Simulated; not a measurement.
# Ag on ScAl3 (111), part 4 of 4

This session takes ScAl3 and sets out to prepare the clean (111) slab, then compare the adsorption sites of Ag.

DFT PBE+D3(BJ), scalar-relativistic, plane waves, PAW. Earlier steps stand in the parts before.

**8. Ag at the bridge (Al-Al) site**

Contents of input.yaml:

```yaml
crystal:
  lattice:
    - [5.725880275, 0.0, 0.0]
    - [-2.8629401375, 4.9587577772, 0.0]
    - [0.0, 0.0, 26.012742501]
  atoms:
    - { symbol: Sc, position: [0.6666666667, 0.3333333333, 0.3267629317] }
    - { symbol: Al, position: [0.1666666667, 0.3333333333, 0.3267629317] }
    - { symbol: Al, position: [0.1666666667, 0.8333333333, 0.3267629317] }
    - { symbol: Al, position: [0.6666666667, 0.8333333333, 0.3267629317] }
    - { symbol: Sc, position: [0.3333333333, 0.6666666667, 0.4166258453] }
    - { symbol: Al, position: [0.8333333333, 0.6666666667, 0.4166258453] }
    - { symbol: Al, position: [0.8333333333, 0.1666666667, 0.4166258453] }
    - { symbol: Al, position: [0.3333333333, 0.1666666667, 0.4166258453] }
    - { symbol: Sc, position: [0.0, 0.0, 0.5064406174] }
    - { symbol: Al, position: [0.4968699664, -0.0062600673, 0.5088541878] }
    - { symbol: Al, position: [0.4968699664, 0.5031300336, 0.5088541878] }
    - { symbol: Al, position: [0.0062600673, 0.5031300336, 0.5088541878] }
    - { symbol: Sc, position: [0.6666666667, 0.3333333333, 0.5968074116] }
    - { symbol: Al, position: [0.1682508977, 0.3365017955, 0.6032941249] }
    - { symbol: Al, position: [0.1682508977, 0.8317491023, 0.6032941249] }
    - { symbol: Al, position: [0.6634982045, 0.8317491023, 0.6032941249] }
    - { symbol: Ag, position: [0.1682508977, 0.0841254489, 0.689405768] }
basis:
  ecutwfc: 420
kpoints:
  mp_grid: { grid: [6, 6, 1] }
hamiltonian:
  xc: pbe
  dispersion: d3bj
scf:
  occupations: { method: gaussian, width: 0.1 }
output:
  forces: true
  eigenvalues: true
  write_density: true
  write_potential: true
  elf: true
  volumetric_format: npy
relax:
  adjacent_minimum: "off"
  f_tol: 0.03
  max_steps: 70
  constraints: [{ sites: [0, 1, 2, 3, 4, 5, 6, 7] }]
efield:
  axis: 3
  dipole_correction: true
  ramp_width: 0.04
```

The run is started by

```
$ dft run input.yaml --threads 2 --pin off --max-ram 5120MiB --backend cpu --events-out ev --progress --plain --runs-dir out
```

The log of the run:

```text
Warning: RAYON_NUM_THREADS=2 ignored (pool sized by the plan → 2); use --threads N
Engine: dft, x86_64-unknown-linux-gnu
Pseudopotentials: kind: paw
Pseudopotential: Sc, paw, valence charge 11, recommended cutoff 420 eV (normal), Sc.paw
Pseudopotential: Al, paw, valence charge 3, recommended cutoff 420 eV (normal), Al.paw
Pseudopotential: Ag, paw, valence charge 19, recommended cutoff 420 eV (normal), Ag.paw
Functional definition: PBE
  parameter kappa = 0.804
  parameter beta = 0.06672455060314922
  exchange = pbe_x(kappa = kappa, mu = beta*pi^2/3)
  correlation = pbe_c(beta = beta)
Crystal: 17 atoms, lattice volume = 738.586 Å³
Basis set: ecut = 420 eV, 14535 PW (Γ), exchange–correlation on 80×80×360 points (8 copies of the dense FFT grid, shifted against one another)
Bands: 67, of which v1, the nominal top of the filled ones, is band 50 counted from 1 (49 counted from 0)
Symmetry: 2 space group operations
Space group: Cm (ITA 8), of the structure as read, at distance tolerance 9.0e-5 Å
k-points: 13 of 36 (time reversal used)
Non-local potential: Sc, projectors of the file, l = 0: 3, l = 1: 2, l = 2: 3, l = 3: 1
Non-local potential: Al, projectors of the file, l = 0: 2, l = 1: 2, l = 2: 1
Non-local potential: Ag, projectors of the file, l = 0: 3, l = 1: 2, l = 2: 2, l = 3: 1
PAW form: soft (Blöchl's): semilocal exchange-correlation on the pseudo side does not see the compensation charge
PAW one-centre angular grid: Sc, 590 points (default); XC on 64 Gauss nodes
PAW one-centre angular grid: Al, 110 points (default); XC on 64 Gauss nodes
PAW one-centre angular grid: Ag, 590 points (default); XC on 64 Gauss nodes
Initial density: superposition of atomic densities (neutral atoms: chi_scale 0, normalization atom), corrected by the library's trained network
Initial wavefunctions: pseudopotential atomic-orbital guess
Functional: x = pbe(κ = 0.804, μ = 0.2195149727645171), c = pbe(β = 0.06672455060314922)
SCF iter   1: F=—  HF=-22591.051400 eV  |F-HF|=—  |Δ(HF+E_count)|=         —  Δρ=2.35e-3  dr2=3.29e-1  ethr=1.77e-3  p=0.130 e·Å  D=3.17e-2 V/Å  ΔV_dip=-0.83 eV  dr2_dipole=1.88e-1  V_vac-E_F(+/−)=3.40/4.23 eV  ⟨swp⟩=12.1  Hψ=5057  notcnv=0
efield: sawtooth ramp at fractional position 0.9881 (placed from the atoms, in the widest stretch of the axis that holds none; the zero of the levels goes with the place), width 0.0400; the density the first Hamiltonian is built on has a dipole p = 0.130 e·Å; the dipole correction subtracts the counter field D = 3.17e-2 V/Å, which shifts the + side's vacuum level by -0.83 eV against the − side's; the planar-averaged density in the ramp window peaks in size at 1.8e-5 e/Å³
preconditioner: auto → LDOS  [metal: Δε(μ)=0.027 eV  Ē_g=5.313 eV  σ=0.100 eV  W_gap=0.15  n_scr=94 (ndim 8)  ℏωp=10.5 eV  f_vac=0.512  D(μ)=8.34/eV (n_scr^D=40)  β→1.0]
SCF iter   2: F=—  HF=-22591.041901 eV  |F-HF|=—  |Δ(HF+E_count)|=   9.50e-3  Δρ=1.22e-3  dr2=2.92e-2  ethr=3.32e-4  p=0.076 e·Å  D=1.87e-2 V/Å  ΔV_dip=-0.49 eV  dr2_dipole=1.95e-7  V_vac-E_F(+/−)=3.71/4.20 eV  ⟨swp⟩=2.4  Hψ=1365  notcnv=0  defer=67
SCF iter   3: F=—  HF=-22591.038390 eV  |F-HF|=—  |Δ(HF+E_count)|=   3.51e-3  Δρ=6.60e-4  dr2=7.98e-3  ethr=2.95e-5  p=0.082 e·Å  D=2.00e-2 V/Å  ΔV_dip=-0.52 eV  dr2_dipole=8.42e-4  V_vac-E_F(+/−)=3.66/4.18 eV  ⟨swp⟩=2.0  Hψ=1331  notcnv=0  defer=67
SCF iter   4: F=—  HF=-22591.036795 eV  |F-HF|=—  |Δ(HF+E_count)|=   1.59e-3  Δρ=1.42e-4  dr2=3.88e-4  ethr=8.06e-6  p=0.078 e·Å  D=1.91e-2 V/Å  ΔV_dip=-0.50 eV  dr2_dipole=7.85e-5  V_vac-E_F(+/−)=3.68/4.18 eV  ⟨swp⟩=2.7  Hψ=1440  notcnv=0  defer=14
SCF iter   5: F=—  HF=-22591.036778 eV  |F-HF|=—  |Δ(HF+E_count)|=   1.71e-5  Δρ=5.45e-5  dr2=3.84e-5  ethr=3.91e-7  p=0.077 e·Å  D=1.89e-2 V/Å  ΔV_dip=-0.49 eV  dr2_dipole=6.29e-6  V_vac-E_F(+/−)=3.68/4.17 eV  ⟨swp⟩=2.1  Hψ=1207  notcnv=0  defer=13
SCF iter   6: F=-22591.036782 eV  HF=-22591.036783 eV  |F-HF|=1.03e-6  |Δ(HF+E_count)|=   5.23e-6  Δρ=2.29e-5  dr2=4.58e-6  ethr=2.27e-8  p=0.076 e·Å  D=1.87e-2 V/Å  ΔV_dip=-0.49 eV  dr2_dipole=2.22e-7  V_vac-E_F(+/−)=3.69/4.17 eV  ⟨swp⟩=26.2  Hψ=9989  notcnv=0
SCF 1 converged in 6 iterations: F = -22591.036782 eV  dr2 = 4.58e-6
relax step   1: F+E_penalty+E_count = -22591.03678236 eV  Δ(F+E_penalty+E_count) = +0.000e0 eV  max|allowed force component| = 7.454e-1 eV/Å  Δτ_max = 0.0000 Å  (6 SCF iters, dr2 threshold 2.25e-5 eV, accepted)
[... from here on, the SCF cycles and remarks between the steps are left out ...]
relax step   2: F+E_penalty+E_count = -22591.15396894 eV  Δ(F+E_penalty+E_count) = -1.172e-1 eV  max|allowed force component| = 5.812e-1 eV/Å  Δτ_max = 0.1948 Å  (5 SCF iters, dr2 threshold 3.47e-5 eV, accepted)
relax step   3: F+E_penalty+E_count = -22591.19907158 eV  Δ(F+E_penalty+E_count) = -4.510e-2 eV  max|allowed force component| = 8.163e-2 eV/Å  Δτ_max = 0.1347 Å  (6 SCF iters, dr2 threshold 2.11e-5 eV, accepted)
relax step   4: F+E_penalty+E_count = -22591.20536858 eV  Δ(F+E_penalty+E_count) = -6.297e-3 eV  max|allowed force component| = 7.556e-2 eV/Å  Δτ_max = 0.0620 Å  (7 SCF iters, accepted)
relax step   5: F+E_penalty+E_count = -22591.22490640 eV  Δ(F+E_penalty+E_count) = -1.954e-2 eV  max|allowed force component| = 9.802e-2 eV/Å  Δτ_max = 0.1977 Å  (10 SCF iters, accepted)
relax step   6: F+E_penalty+E_count = -22591.24826459 eV  Δ(F+E_penalty+E_count) = -2.336e-2 eV  max|allowed force component| = 1.143e-1 eV/Å  Δτ_max = 0.1961 Å  (7 SCF iters, dr2 threshold 8.23e-6 eV, accepted)
relax step   7: F+E_penalty+E_count = -22591.27232468 eV  Δ(F+E_penalty+E_count) = -2.406e-2 eV  max|allowed force component| = 6.182e-2 eV/Å  Δτ_max = 0.1977 Å  (6 SCF iters, dr2 threshold 1.31e-5 eV, accepted)
relax step   8: F+E_penalty+E_count = -22591.28044915 eV  Δ(F+E_penalty+E_count) = -8.124e-3 eV  max|allowed force component| = 1.542e-2 eV/Å  Δτ_max = 0.1367 Å  (7 SCF iters, dr2 threshold 1.12e-6 eV, accepted)
relax step   9: F+E_penalty+E_count = -22591.28044918 eV  Δ(F+E_penalty+E_count) = -2.985e-8 eV  max|allowed force component| = 1.543e-2 eV/Å  Δτ_max = 0.0000 Å  (2 SCF iters, accepted)
relax step  10: F+E_penalty+E_count = -22591.28052539 eV  Δ(F+E_penalty+E_count) = -7.621e-5 eV  max|allowed force component| = 5.061e-2 eV/Å  Δτ_max = 0.0692 Å  (7 SCF iters, accepted)
relax step  11: F+E_penalty+E_count = -22591.28094712 eV  Δ(F+E_penalty+E_count) = -4.217e-4 eV  max|allowed force component| = 3.886e-3 eV/Å  Δτ_max = 0.0179 Å  (4 SCF iters, dr2 threshold 2.56e-6 eV, accepted)
relax step  12: F+E_penalty+E_count = -22591.28094788 eV  Δ(F+E_penalty+E_count) = -7.671e-7 eV  max|allowed force component| = 4.006e-3 eV/Å  Δτ_max = 0.0000 Å  (3 SCF iters, accepted)
WARN: The input density's exchange-correlation potential varies sharply where the density is thin. Do not read a vacuum level from v_tot or v_xc, or from such a field of the output density. On a cell that repeats whose density bears no net charge and no dipole along the vacuum's axis use v_es (v_loc + v_h of the components); under efield.dipole_correction with no amplitude use v_es + v_field, which holds any external_charges[].barrier, or the levels of the report's work_function block, which leave it out; under a non-zero efield.amplitude the vacuum is tilted and has no level; on a cell that repeats and bears such a dipole with no correction it is tilted too, and efield.dipole_correction with no amplitude gives each side of its ramp a level where efield: is served; in a cell that repeats whose density bears a net charge (total_charge, or a fill off its count) it is curved and has none; of a slab under crystal.periodic whose density bears no net charge use v_es, which has a level on each side, short of where the two are joined; of another it falls or rises all the way out and has none; of a slab beside external_charges read slab_vacuum_level instead, which it has where they leave it neutral. The grid or the basis barely resolves most such structure, and the values can differ between equally converged runs; as a rule a tighter scf.convergence.dr2_threshold does not remove it. Where the density itself ripples (under the LDA too) a higher basis.ecutwfc lessens it. The files hold the spikes' plane waves up to the density's cutoff. Files: v_tot and the like, and their columns of v_z.tsv (output.write_potential); v_xc and the like, and their columns of v_comp_z.tsv (output.write_potential_components); where files of the output density stand in their place, no point of their own thin density is over the threshold below, and this is of outcome.potential() and, of a run that writes arrays (npy), the arrays of these names. Measured: with its Gaussian average of σ = 0.25 Å subtracted twice, the exchange-correlation potential is over 0.1 eV at 5 of the grid points where the equally averaged density (valence and model cores) is under 1e-3 e/Å³, and 0.109 eV at the most among them, at an averaged density of 7.3e-8 e/Å³. See output.write_potential in the manual, Limitations
SCF converged after 3 iterations
Free energy (F): -22591.280948 eV
Harris-Foulkes:  -22591.280948 eV  (|F-HF|=7.62e-9)
Internal energy: -22591.233544 eV  (E = F + TS)
E sigma→0 (E₀):  -22591.257246 eV
Entropy (-TS):   -0.047404 eV (-2.788 meV/atom)
Fermi energy:    1.340080 eV
Dipole field:    D = 0.010268 V/Å  (p = 0.041909 e·Å, saw-weighted, corrected)
Work function:   Φ+ = 3.8933 eV   Φ− = 4.1604 eV
Levels:          The Fermi level and band energies are counted from a zero that moves with the ramp; work functions are not
--- Per-component energies (eV) ---
  E_band       = -1655.479834
  E_kinetic    = 1852.855054
  E_local      = -51685.939811  (includes V_loc(G=0)·N_el)
  E_nonlocal   = 541.381315
  E_hartree    = 24830.679785
  E_xc         = -1079.469087
  E_vxc        = -1099.387546  (∫ρ·V_xc dr)
  E_paw        = -13336.440706  (= ΣΔE_a)
  E_vpaw       = -925.860989  (= ΣTr[D̂ρ^β])
  E_aug_tail   = 0.000326  (compensation charges beyond the density's cutoff)
  E_efield     = 0.000215  (sawtooth field / dipole correction)
  E_vefield    = 0.126131  (∫n·V_field dr)
  E_ewald      = 16290.747884
  E_disp       = -5.048520  (pairwise vdW)
  E_smearing   = -0.047404  (= −TS)
  E_closure    = -0.000000  (closes the sum)
  Σ components = -22591.280948   (vs F -22591.280948, Δ=0.00e0)
--- Forces (eV/Å), atoms counted from 1 ---
  atom   1  Sc    -0.00017979    -0.00010380     0.30095743
  atom   2  Al     0.00035908    -0.34532455    -0.41392830
  atom   3  Al    -0.29888029     0.17297324    -0.41392830
  atom   4  Al     0.29885016     0.17254122    -0.41393650
  atom   5  Sc    -0.00067498    -0.00038970     0.91740300
  atom   6  Al    -0.00018713     0.16287886     0.00864170
  atom   7  Al     0.14096367    -0.08160149     0.00864170
  atom   8  Al    -0.14221582    -0.08210834     0.00818100
  atom   9  Sc     0.00042772     0.00024695    -0.00400603
  atom  10  Al     0.00108076     0.00107925     0.00083200
  atom  11  Al     0.00147504     0.00039634     0.00083200
  atom  12  Al    -0.00130742    -0.00075484    -0.00155222
  atom  13  Sc    -0.00319372    -0.00184389     0.00116808
  atom  14  Al     0.00013227     0.00119059     0.00001359
  atom  15  Al     0.00109722    -0.00048075     0.00001359
  atom  16  Al     0.00096972     0.00055987    -0.00028498
  atom  17  Ag     0.00123540     0.00071326     0.00101797
  max |Σ_I F_I| component: 6.58e-5 eV/Å
--- Band table (eV; the first three rows and the last of 13) ---
  k-point 0: bands = ["-90.7745", "-54.3325", "-54.2231", "-54.2226", "-47.8789", "-47.7607", "-47.6006", "-47.4799", "-26.6724", "-26.5716", "-26.5014", "-26.5012", "-26.3834", "-26.3834", "-26.3410", "-26.3051", "-26.3050", "-26.2152", "-26.2152", "-26.1493", "-8.2425", "-7.3162", "-5.9211", "-4.3875", "-3.7174", "-3.7151", "-3.4481", "-3.1629", "-3.1625", "-3.0694", "-3.0693", "-2.6843", "-2.6836", "-2.5863", "-2.0178", "-1.9483", "-1.9482", "-1.7444", "-1.3339", "-1.3335", "-0.9747", "-0.7347", "-0.7339", "-0.5894", "-0.1772", "-0.0843", "-0.0841", "1.2989", "1.2991", "1.4775", "1.4898", "1.4898", "2.0803", "2.0804", "2.1611", "2.1612", "2.7749", "2.9426", "3.1701", "3.2588", "3.2597", "3.4612", "3.5758", "3.8626", "3.9422", "3.9426", "4.4335"]
[... 3 lines left out ...]
--- Relaxed structure (12 steps of the walk, 12 accepted, 0 SCFs on fresh bases) ---
  F+E_penalty+E_count = -22591.28094788 eV   max|allowed force component| = 4.006e-3 eV/Å
  atoms:
    - { symbol: Sc, position: [0.6666666667, 0.3333333333499999, 0.32676293170000004] }
    - { symbol: Al, position: [0.1666666667, 0.3333333333499999, 0.32676293170000004] }
    - { symbol: Al, position: [0.16666666670000005, 0.8333333333500001, 0.32676293170000004] }
    - { symbol: Al, position: [0.6666666667000001, 0.83333333335, 0.32676293170000004] }
    - { symbol: Sc, position: [0.33333333330000003, 0.66666666665, 0.4166258453000001] }
    - { symbol: Al, position: [0.8333333333, 0.6666666666500001, 0.4166258453000001] }
    - { symbol: Al, position: [0.8333333333, 0.16666666665000004, 0.4166258453000001] }
    - { symbol: Al, position: [0.33333333330000003, 0.16666666665000002, 0.4166258453000001] }
    - { symbol: Sc, position: [-0.0001242880268497371, -6.214401342486805e-5, 0.506592464825713] }
    - { symbol: Al, position: [0.49934449232548495, -0.0010983667033348864, 0.5084789769685825] }
    - { symbol: Al, position: [0.49934449232548517, 0.5004428590288199, 0.5084789769685825] }
    - { symbol: Al, position: [0.0011144700190424128, 0.500557235009521, 0.5085090092428399] }
    - { symbol: Sc, position: [0.6666631936545602, 0.33333159682728, 0.5994528934703849] }
    - { symbol: Al, position: [0.17166486737157535, 0.3434135639483499, 0.6004245642148289] }
    - { symbol: Al, position: [0.17166486737157552, 0.8282513034232257, 0.6004245642148289] }
    - { symbol: Al, position: [0.6560283024105165, 0.8280141512052583, 0.6003619880058315] }
    - { symbol: Ag, position: [-0.0009452734882675709, -0.00047263674413380196, 0.6744949760187029] }
```

It took 15 min on 2 threads of Intel Xeon at 2.50GHz (Skylake/Cascade Lake), shared host; peak memory 1.4 GiB.

Step by step:

| step | energy from step 1 (eV/cell) | largest force component (eV/Å) |
| --- | --- | --- |
| 1 | 0.0000 | 0.7454 |
| 2 | -0.1172 | 0.5812 |
| 3 | -0.1623 | 0.0816 |
| 4 | -0.1686 | 0.0756 |
| 5 | -0.1881 | 0.0980 |
| 6 | -0.2115 | 0.1143 |
| 7 | -0.2355 | 0.0618 |
| 8 | -0.2437 | 0.0154 |
| 9 | -0.2437 | 0.0154 |
| 10 | -0.2437 | 0.0506 |
| 11 | -0.2442 | 0.0039 |
| 12 | -0.2442 | 0.0040 |

Step 1 is the start.

From the log: work function 3.89 eV (top face), 4.16 eV (bottom face); dipole along +c 0.042 e·Å per cell.

Plane-averaged electrostatic potential energy of an electron across the slab, counted from the Fermi level:

(z (Å), V (eV)): (2.60, 4.16), (2.89, 4.16), (3.47, 4.16), (3.76, 4.16), (4.34, 4.16), (4.62, 4.16), (5.20, 4.14), (5.49, 4.13), (6.07, 4.02), (6.36, 3.88), (6.94, 3.01), (7.23, 1.88), (7.80, -4.12), (8.09, -7.64), (8.67, -9.20), (8.96, -7.22), (9.54, -0.87), (9.83, -1.01), (10.12, -4.04), (10.69, -9.52), (10.98, -9.53), (11.56, -4.02), (11.85, -0.91), (12.43, -3.20), (12.72, -7.10), (13.30, -9.62), (13.58, -8.01), (14.16, -1.30), (14.45, -0.25), (15.03, -5.90), (15.32, -8.74), (15.90, -8.68), (16.19, -5.98), (16.47, -2.21), (17.05, -0.13), (17.34, -0.41), (17.92, 0.40), (18.21, 1.65), (18.79, 3.44), (19.08, 3.68), (19.65, 3.84), (19.94, 3.87), (20.52, 3.89), (20.81, 3.89), (21.39, 3.89), (21.68, 3.89), (22.26, 3.89), (22.54, 3.89), (23.12, 3.89), (23.41, 3.89)

Density in a lattice plane of the grid's cell (edges 5.73 and 26.01 Å, at 0.999 of the third edge), which holds Sc and Al and Ag.

Ten even steps from '0' (0.00 e/Å³) to '9' (7.22 e/Å³):
```
000000
000000
000000
000000
000000
600000
600000
000000
000000
900000
000000
000000
000000
000000
000000
000000
000000
000000
000000
000000
```
Columns run along the first of these edges and rows up along the second, over one cell in 6 and 20 even steps from the bottom left corner. Atoms in the plane (fractional): Sc at (1.00, 0.51), Al at (0.50, 0.51), Ag at (1.00, 0.67).

ELF in the same plane.

Ten even steps from ' ' (0.00) to '@' (0.82):
```
            
            
            
            
            
**::..  ..::
**--**++**--
==##%%%%####
..--##%%##--
..::##::##::
==##%%##%%##
==**##++##**
--**##++##**
++@@@@%%@@@@
  ::==--==::
            
            
            
            
            
```
Columns run along the first of these edges and rows up along the second, over one cell in 6 and 20 even steps from the bottom left corner. Atoms in the plane (fractional): Sc at (1.00, 0.51), Al at (0.50, 0.51), Ag at (1.00, 0.67).

Both are smooth fields of the valence electrons: close to the nuclei they are not physical.

Maxima of ELF outside the ion cores: 0.83 beside Al, off the lines to its neighbours, 1.1 Å from Al; 0.82 on the Al–Al line, 1.2 Å from Al.

**9. Ag: energies by site**

The adsorption energy counts from the clean slab and the free Ag (-7588.026 eV, from a separate run in a box, with its spin free); negative means bound. Places are fractions of a and b; there is one adsorbate per 28.4 Å². Heights count from the highest slab atom, and bonded means within 1.25 times the sum of covalent radii.

```csv
start,ends at,E_ads (eV),height (Å),shortest contact (Å),"Δφ, top (eV)",Δ dipole (e·Å)
"top (Al) at (0.66, 0.83)","(0.00, 0.00), 3 bonded",-2.69,1.93,Ag–Al 2.57,-0.36,+0.048
"hollow (nearest Al) at (0.33, 0.17)","(0.00, 0.00), 3 bonded",-2.69,1.92,Ag–Al 2.57,-0.35,+0.047
"bridge (Al-Al) at (0.17, 0.08)","(0.00, 0.00), 3 bonded",-2.69,1.93,Ag–Al 2.57,-0.35,+0.048
```

**10. Results**

This closing draws on all 4 parts.

```
                   quantity                                                           value
  clean slab: work function                       4.25 eV (top face), 4.21 eV (bottom face)
clean slab: dipole along +c                                             -0.006 e·Å per cell
             Ag: lowest end  E_ads -2.69 eV, from the top (Al) start, 3 bonded, 1.93 Å high
```

In words: Ag binds with 2.69 eV at best, a strong chemical bond when counted from the free atom, not from the element's molecule or solid; the ends span 0.00 eV. On the way to the lowest end the anchoring atom slid 1.7 Å from where it was put. It lowers the work function by 0.36 eV, as a dipole layer with its positive end outwards does. The slab runs have no spin polarisation, while the free adsorbate has its spin; a moment that survived on the surface would lower E_ads. A start on a symmetric site keeps its symmetry, so an end may be a saddle point and not a minimum.
